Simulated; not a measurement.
# MnCoGe (P6_3/mmc): equation of state, part 3 of 4

How stiff is MnCoGe (P6_3/mmc)? Energies and pressures are computed at volumes on both sides of the relaxed cell and fitted.

DFT PBE, scalar-relativistic, plane waves, PAW. Earlier steps stand in the parts before.

## Step 4: Volume × 0.960

input.yaml reads:

```yaml
crystal:
  lattice:
    - [4.0286519606, 0.0, 0.0]
    - [-2.0143259803, 3.4889149409, 0.0]
    - [0.0, 0.0, 5.0696728449]
  atoms:
    - { symbol: Mn, position: [0.0, 0.0, 0.0], spin: 3.0 }
    - { symbol: Mn, position: [0.0, 0.0, 0.5], spin: 3.0 }
    - { symbol: Co, position: [0.3333333333, 0.6666666667, 0.75], spin: 0.54 }
    - { symbol: Co, position: [0.6666666667, 0.3333333333, 0.25], spin: 0.54 }
    - { symbol: Ge, position: [0.6666666667, 0.3333333333, 0.75] }
    - { symbol: Ge, position: [0.3333333333, 0.6666666667, 0.25] }
basis:
  ecutwfc: 300
  ecutrho_ratio: 4
kpoints:
  mp_grid: { grid: [6, 6, 4] }
hamiltonian:
  xc: pbe
scf:
  occupations: { method: gaussian, width: 0.05 }
output:
  forces: true
  stress: true
  eigenvalues: true
  populations: true
magnetization:
  spin_polarized: true
relax:
  f_tol: 0.01
  max_steps: 40
  cell: { stress_tol: 0.1, fix: [volume] }
```

Run with:

```sh
> dft run input.yaml --threads 1 --pin off --max-ram 2560MiB --backend cpu --events-out ev --progress --plain --runs-dir out
```

What it wrote:

```text
Warning: basis.ecutwfc = 300 eV is below the records' recommended 420 eV, and the density's cutoff is lower with it unless basis.ecutrho_ratio is high enough to keep the records' density cutoff: compare with a run at a higher cutoff
Warning: basis.ecutrho_ratio = 4 (ecutrho = 1200 eV) is below the records' recommended 1680 eV
Warning: RAYON_NUM_THREADS=1 ignored (pool sized by the plan → 1); use --threads N
Engine: dft, x86_64-unknown-linux-gnu
Pseudopotentials: kind: paw
Pseudopotential: Mn, paw, valence charge 15, recommended cutoff 420 eV (normal), Mn.paw
Pseudopotential: Co, paw, valence charge 17, recommended cutoff 420 eV (normal), Co.paw
Pseudopotential: Ge, paw, valence charge 14, recommended cutoff 420 eV (normal), Ge.paw
Functional definition: PBE
  parameter kappa = 0.804
  parameter beta = 0.06672455060314922
  exchange = pbe_x(kappa = kappa, mu = beta*pi^2/3)
  correlation = pbe_c(beta = beta)
Crystal: 6 atoms, lattice volume = 71.257 Å³
Basis set: ecut = 300 eV, 855 PW (Γ), exchange–correlation on 48×48×60 points (8 copies of the dense FFT grid, shifted against one another)
Bands: 60, of which v1, the nominal top of the filled ones, is band 46 counted from 1 (45 counted from 0)
Symmetry: 24 space group operations
Space group: P63/mmc (ITA 194), of the structure as read, at distance tolerance 4.1e-5 Å
Magnetic group: BNS 194.263 (UNI 1493), of the structure as read, at distance tolerance 4.1e-5 Å
k-points: 21 of 144
Non-local potential: Mn, projectors of the file, l = 0: 3, l = 1: 2, l = 2: 3, l = 3: 1
Non-local potential: Co, projectors of the file, l = 0: 3, l = 1: 2, l = 2: 3, l = 3: 1
Non-local potential: Ge, projectors of the file, l = 0: 2, l = 1: 2, l = 2: 3, l = 3: 1
PAW form: soft (Blöchl's): semilocal exchange-correlation on the pseudo side does not see the compensation charge
PAW one-centre angular grid: Mn, 590 points (default); XC on 64 Gauss nodes
PAW one-centre angular grid: Co, 590 points (default); XC on 64 Gauss nodes
PAW one-centre angular grid: Ge, 590 points (default); XC on 64 Gauss nodes
Initial density: superposition of atomic densities (chi_scale 0.1, normalization cell)
Starting moments: Σ|m| = 7.08 μB on 4 of 6 sites
Initial wavefunctions: pseudopotential atomic-orbital guess
Functional: x = pbe(κ = 0.804, μ = 0.2195149727645171), c = pbe(β = 0.06672455060314922)
iter 1 solved again at ethr=2.60e-3 eV; its pass at ethr=3.10e-3 eV (dr2=2.39e0 eV) is discarded
SCF iter   1: F=—  HF=-26635.556475 eV  |F-HF|=—  |Δ(HF+E_count)|=         —  Δρ=4.18e-2 (↑4.18e-2 ↓3.78e-2)  dr2=2.40e0  dr2_m=2.02e-1  M=6.155 μB ∫|m|=6.557 μB  β_m=0.30  ethr=2.60e-3  ⟨swp⟩=1.2  Hψ=10483  notcnv=0
Mixer restart at iter 1: flushing history
preconditioner: auto → Kerker (q_TF=auto, 2.847 Å⁻¹)  [metal: Δε(μ)=0.008 eV  Ē_g=14.376 eV  σ=0.050 eV  W_gap=0.09  n_scr=22 (ndim 8)  ℏωp=34.1 eV  f_vac=0.000  D(μ)=4.47/eV (n_scr^D=52)]
spin=Collinear: Kerker preconditioning applied to the charge; magnetization (m = ρ↑ − ρ↓) channel mixes plain (no charge-response kernel on spin).
SCF iter   2: F=—  HF=-26635.139671 eV  |F-HF|=—  |Δ(HF+E_count)|=   4.17e-1  Δρ=2.22e-2 (↑2.16e-2 ↓2.22e-2)  dr2=1.09e0  dr2_m=8.15e-2  M=6.275 μB ∫|m|=6.725 μB  β_m=0.35  ethr=2.60e-3  ⟨swp⟩=2.0  Hψ=3668  notcnv=0
SCF iter   3: F=—  HF=-26636.914929 eV  |F-HF|=—  |Δ(HF+E_count)|=    1.78e0  Δρ=2.20e-2 (↑2.20e-2 ↓1.90e-2)  dr2=1.08e0  dr2_m=4.33e-2  M=6.318 μB ∫|m|=6.798 μB  β_m=0.41  ethr=1.19e-3  ⟨swp⟩=2.0  Hψ=3237  notcnv=0  defer=239
SCF iter   4: F=—  HF=-26638.673510 eV  |F-HF|=—  |Δ(HF+E_count)|=    1.76e0  Δρ=1.36e-2 (↑1.36e-2 ↓1.22e-2)  dr2=5.56e-1  dr2_m=1.08e-2  M=6.311 μB ∫|m|=6.821 μB  β_m=0.59  ethr=1.18e-3  ⟨swp⟩=2.0  Hψ=3413  notcnv=0  defer=237
SCF iter   5: F=—  HF=-26639.172731 eV  |F-HF|=—  |Δ(HF+E_count)|=   4.99e-1  Δρ=8.92e-3 (↑8.19e-3 ↓8.92e-3)  dr2=1.03e-1  dr2_m=7.07e-4  M=6.349 μB ∫|m|=6.903 μB  β_m=0.71  ethr=6.04e-4  ⟨swp⟩=2.5  Hψ=4094  notcnv=0  defer=250
SCF iter   6: F=—  HF=-26639.235677 eV  |F-HF|=—  |Δ(HF+E_count)|=         —  Δρ=5.43e-3 (↑3.40e-3 ↓5.43e-3)  dr2=3.19e-2  dr2_m=1.08e-3  M=6.348 μB ∫|m|=6.903 μB  β_m=0.71  ethr=1.11e-4  ⟨swp⟩=2.0  Hψ=3420  notcnv=0  defer=250
Mixer restart at iter 6: flushing history
SCF iter   7: F=—  HF=-26639.243308 eV  |F-HF|=—  |Δ(HF+E_count)|=   7.63e-3  Δρ=3.64e-3 (↑3.64e-3 ↓2.09e-3)  dr2=1.16e-2  dr2_m=5.62e-4  M=6.342 μB ∫|m|=6.900 μB  β_m=0.60  ethr=3.47e-5  ⟨swp⟩=2.0  Hψ=4790  notcnv=0  defer=250
SCF iter   8: F=—  HF=-26639.239756 eV  |F-HF|=—  |Δ(HF+E_count)|=   3.55e-3  Δρ=1.03e-3 (↑5.64e-4 ↓1.03e-3)  dr2=1.50e-3  dr2_m=1.15e-4  M=6.343 μB ∫|m|=6.901 μB  β_m=0.71  ethr=1.26e-5  ⟨swp⟩=2.0  Hψ=4197  notcnv=0  defer=250
SCF iter   9: F=—  HF=-26639.240271 eV  |F-HF|=—  |Δ(HF+E_count)|=   5.14e-4  Δρ=4.66e-4 (↑4.66e-4 ↓2.09e-4)  dr2=2.03e-4  dr2_m=1.42e-5  M=6.339 μB ∫|m|=6.897 μB  β_m=0.71  ethr=1.63e-6  ⟨swp⟩=2.0  Hψ=3104  notcnv=0  defer=250
SCF iter  10: F=—  HF=-26639.240357 eV  |F-HF|=—  |Δ(HF+E_count)|=   8.66e-5  Δρ=3.40e-4 (↑1.61e-4 ↓3.40e-4)  dr2=9.48e-5  dr2_m=9.07e-6  M=6.339 μB ∫|m|=6.898 μB  β_m=0.79  ethr=2.21e-7  ⟨swp⟩=2.0  Hψ=4035  notcnv=0  defer=250
SCF iter  11: F=—  HF=-26639.240355 eV  |F-HF|=—  |Δ(HF+E_count)|=   2.17e-6  Δρ=9.33e-5 (↑7.14e-5 ↓9.33e-5)  dr2=1.39e-5  dr2_m=1.28e-6  M=6.339 μB ∫|m|=6.898 μB  β_m=0.90  ethr=1.03e-7  ⟨swp⟩=2.0  Hψ=3088  notcnv=0  defer=250
SCF iter  12: F=—  HF=-26639.240358 eV  |F-HF|=—  |Δ(HF+E_count)|=   2.80e-6  Δρ=7.72e-5 (↑7.72e-5 ↓4.51e-5)  dr2=6.53e-6  dr2_m=3.96e-7  M=6.339 μB ∫|m|=6.898 μB  β_m=0.76  ethr=1.51e-8  ⟨swp⟩=2.0  Hψ=4121  notcnv=0  defer=250
SCF iter  13: F=—  HF=-26639.240357 eV  |F-HF|=—  |Δ(HF+E_count)|=   6.65e-7  Δρ=4.86e-5 (↑4.62e-5 ↓4.86e-5)  dr2=4.65e-6  dr2_m=6.67e-8  M=6.339 μB ∫|m|=6.898 μB  β_m=0.88  ethr=7.10e-9  ⟨swp⟩=2.0  Hψ=2958  notcnv=0  defer=250
SCF iter  14: F=—  HF=-26639.240357 eV  |F-HF|=—  |Δ(HF+E_count)|=   2.56e-8  Δρ=1.01e-5 (↑1.01e-5 ↓7.48e-6)  dr2=1.79e-7  dr2_m=6.57e-9  M=6.339 μB ∫|m|=6.898 μB  β_m=0.94  ethr=5.05e-9  ⟨swp⟩=2.0  Hψ=2863  notcnv=0  defer=250
SCF iter  15: F=—  HF=-26639.240357 eV  |F-HF|=—  |Δ(HF+E_count)|=   1.13e-8  Δρ=1.36e-6 (↑9.76e-7 ↓1.36e-6)  dr2=3.09e-9  dr2_m=8.69e-11  M=6.339 μB ∫|m|=6.898 μB  β_m=0.97  ethr=1.95e-10  ⟨swp⟩=2.1  Hψ=3285  notcnv=0  defer=250
SCF iter  16: F=-26639.240357 eV  HF=-26639.240357 eV  |F-HF|=1.50e-9  |Δ(HF+E_count)|=  3.67e-10  Δρ=9.14e-7 (↑5.53e-7 ↓9.14e-7)  dr2=1.61e-9  dr2_m=2.98e-11  M=6.339 μB ∫|m|=6.898 μB  ethr=3.36e-12  ⟨swp⟩=6.4  Hψ=8342  notcnv=0
SCF 1 converged in 16 iterations: F = -26639.240357 eV  dr2 = 1.61e-9
relax step   1: F+E_penalty+E_count = -26639.24035702 eV  Δ(F+E_penalty+E_count) = +0.000e0 eV  max|allowed force component| = 1.542e-17 eV/Å  Δτ_max = 0.0000 Å  P = +7.973 GPa  Ω = 71.257 Å³  fix = [volume]  reactions: volume +7.973 GPa  (16 SCF iters, dr2 threshold 1.00e-7 eV, accepted)
[... 12 lines left out ...]
relax step   2: F+E_penalty+E_count = -26639.24081485 eV  Δ(F+E_penalty+E_count) = -4.578e-4 eV  max|allowed force component| = 2.220e-16 eV/Å  Δτ_max = 0.0000 Å  P = +7.915 GPa  Ω = 71.257 Å³  energy of the carried Pulay correction = +2.044e-4 eV  fix = [volume]  reactions: volume +7.915 GPa  (5 SCF iters, dr2 threshold 6.00e-7 eV, accepted)
[... 15 lines left out ...]
relax step   3: F+E_penalty+E_count = -26639.23808762 eV  Δ(F+E_penalty+E_count) = +2.727e-3 eV  max|allowed force component| = 1.820e-16 eV/Å  Δτ_max = 0.0000 Å  P = +7.928 GPa  Ω = 71.257 Å³  fix = [volume]  reactions: volume +7.928 GPa  stress off target by 3.13e-1 GPa on what of the cell is left free  SCF on the basis re-selected at this cell (its energy is not comparable with the rows above)  (10 SCF iters)
[... 11 lines left out ...]
relax step   4: F+E_penalty+E_count = -26639.23824156 eV  Δ(F+E_penalty+E_count) = -1.539e-4 eV  max|allowed force component| = 7.401e-17 eV/Å  Δτ_max = 0.0000 Å  P = +7.904 GPa  Ω = 71.257 Å³  energy of the carried Pulay correction = +9.597e-5 eV  fix = [volume]  reactions: volume +7.904 GPa  (5 SCF iters, dr2 threshold 2.45e-7 eV, accepted)
[... 15 lines left out ...]
relax step   5: F+E_penalty+E_count = -26639.23968454 eV  Δ(F+E_penalty+E_count) = -1.443e-3 eV  max|allowed force component| = 7.401e-17 eV/Å  Δτ_max = 0.0000 Å  P = +7.918 GPa  Ω = 71.257 Å³  fix = [volume]  reactions: volume +7.918 GPa  stress off target by 5.67e-2 GPa on what of the cell is left free  SCF on the basis re-selected at this cell (its energy is not comparable with the rows above)  (11 SCF iters)
basis re-selected at this cell: Δ(F+E_penalty+E_count) = -1.443e-3 eV, ΔP = +0.014 GPa vs the last step (what re-selecting the basis moved, of the pressure what is left beyond the Pulay correction that the steps carried, after the strain that the cell walked since its last selection, with what the two solves' SCF thresholds leave and, on support functions, any second-order correction that the steps lacked; it is no measure of the basis error at this ecutwfc). This SCF's stress stands 5.67e-2 GPa from its target on what of the cell is left free (relax.cell.stress_tol is 1.00e-1 GPa) and its largest allowed force component is 7.40e-17 eV/Å (relax.f_tol is 1.00e-2 eV/Å): within both
SCF converged after 11 iterations
Magnetization: 6.3345 μB (49.1672 up, 42.8328 down)
Absolute magnetization: 6.8944 μB (∫|ρ↑−ρ↓|, with the PAW one-centre terms)
Spin contamination: 0.2307 ħ² per cell (⟨S²⟩ above its minimum at these occupations)
Per-site moments (μB) at R_I (Å): [(2.666876903590235, 1.0437236547678275), (2.6668769035902367, 1.0437236547678275), (0.5101751478865998, 0.960322839860753), (0.5101751478865992, 0.960322839860753), (-0.058508424432453486, 0.960322839860753), (-0.05850842443245324, 0.960322839860753)]
Free energy (F): -26639.239685 eV
Harris-Foulkes:  -26639.239685 eV  (|F-HF|=3.64e-12)
Internal energy: -26639.236984 eV  (E = F + TS)
E sigma→0 (E₀):  -26639.238334 eV
Entropy (-TS):   -0.002700 eV (-0.450 meV/atom)
Fermi energy:    18.211394 eV
--- Per-component energies (eV) ---
  E_band       = -919.074716
  E_kinetic    = 1760.030704
  E_local      = -12946.740815  (includes V_loc(G=0)·N_el)
  E_nonlocal   = 2286.402777
  E_hartree    = 5559.404197
  E_xc         = -700.683814
  E_vxc        = -836.623878  (∫ρ·V_xc dr)
  E_paw        = -9720.946702  (= ΣΔE_a)
  E_vpaw       = -2300.938650  (= ΣTr[D̂ρ^β])
  E_aug_tail   = -0.013198  (compensation charges beyond the density's cutoff)
  E_ewald      = -12876.690134
  E_smearing   = -0.002700  (= −TS)
  E_closure    = 0.000000  (closes the sum)
  Σ components = -26639.239685   (vs F -26639.239685, Δ=0.00e0)
--- Forces (eV/Å), atoms counted from 1 ---
  atom   1  Mn    -0.00000000     0.00000000     0.00000000
  atom   2  Mn     0.00000000     0.00000000     0.00000000
  atom   3  Co    -0.00000000    -0.00000000     0.00000000
  atom   4  Co     0.00000000     0.00000000     0.00000000
  atom   5  Ge     0.00000000     0.00000000     0.00000000
  atom   6  Ge     0.00000000    -0.00000000     0.00000000
  max |Σ_I F_I| component: 7.63e-30 eV/Å
--- Stress (GPa, compression-positive) ---
        7.946620       0.000000       0.000000
       -0.000000       7.946620       0.000000
        0.000000       0.000000       7.861642
  P = ⅓ Tr σ = 7.9183 GPa (79.183 kbar)
--- Band table (eV; the first three rows and the last of 42) ---
  k-point 0 ↑: bands = ["-76.8957", "-76.8939", "-62.3642", "-62.3251", "-40.2785", "-40.2785", "-40.2768", "-40.2768", "-40.1704", "-40.1585", "-31.1894", "-31.1894", "-31.1510", "-31.1510", "-31.0944", "-30.7801", "-6.6008", "-6.5890", "-6.5769", "-6.5769", "-6.5486", "-6.5486", "-6.5380", "-6.5380", "-6.5321", "-6.5321", "5.5626", "9.4836", "12.0938", "13.0344", "13.0344", "14.4109", "14.7458", "14.7458", "14.7666", "14.7666", "14.9342", "14.9342", "16.7666", "16.7666", "16.8340", "16.9864", "16.9864", "17.1681", "17.1681", "17.6008", "18.0762", "18.0762", "19.1043", "20.5822", "21.2776", "21.3967", "21.3967", "21.4750", "21.4750", "22.8491", "22.8491", "23.2850", "27.2418", "27.2418"]
[... 3 lines left out ...]
--- Relaxed structure (3 steps of the walk, 3 accepted, 2 SCFs on fresh bases) ---
  F+E_penalty+E_count = -26639.23968454 eV   max|allowed force component| = 7.401e-17 eV/Å   (the final SCF, on the basis selected at the relaxed cell)
  cell:  # Å, volume = 71.2574 Å³
    - [4.032310182564012, 0.0, 0.0]
    - [-2.016155091282006, 3.4920830540391012, 0.0]
    - [0.0, 0.0, 5.0604783261470425]
  atoms:
    - { symbol: Mn, position: [4.387839327195718e-35, -2.8750729945998644e-36, -2.99921946189365e-49] }
    - { symbol: Mn, position: [4.387839327195718e-35, -2.8750729945998644e-36, 0.5] }
    - { symbol: Co, position: [0.3333333333333333, 0.6666666666666666, 0.75] }
    - { symbol: Co, position: [0.6666666666666666, 0.3333333333333333, 0.25] }
    - { symbol: Ge, position: [0.6666666666666666, 0.3333333333333333, 0.75] }
    - { symbol: Ge, position: [0.3333333333333333, 0.6666666666666666, 0.25] }
--- Löwdin populations: 6 sites ---
  site symbol       q [e]    m [muB]
     0     Mn     14.4730     2.8459
     1     Mn     14.4730     2.8459
     2     Co     16.6709     0.4974
     3     Co     16.6709     0.4974
     4     Ge     14.5615    -0.1695
     5     Ge     14.5615    -0.1695
  spilling = 0.006403 (of n_electrons = 92.000000)
```

Wall time 58 s (1 thread of Intel Xeon Platinum 8259CL at 2.50GHz (Skylake/Cascade Lake), shared host); peak memory 0.51 GiB.

How the relaxation went:

```csv
step,energy from step 1 (meV/atom),largest force component (eV/Å),pressure (GPa),volume (Å³/atom)
1,0.0,0.000,7.97,11.876
2,-0.1,0.000,7.92,11.876
3,0.4,0.000,7.93,11.876
4,0.4,0.000,7.90,11.876
5,0.1,0.000,7.92,11.876
```

Step 1 is the start. Step 3 repeats a cell on a basis chosen anew, so the energy can jump there without a move. Step 5 repeats the geometry before it on a plane-wave basis chosen anew for the final cell, which shifts the energy by -0.2 meV/atom.

In short: volume 11.876 Å³/atom, pressure 7.92 GPa, a metal on this mesh, moments in the atoms' spheres Mn 2.67; Co 0.51; Ge -0.06 μB.

(Part 3 of 4 ends here.)
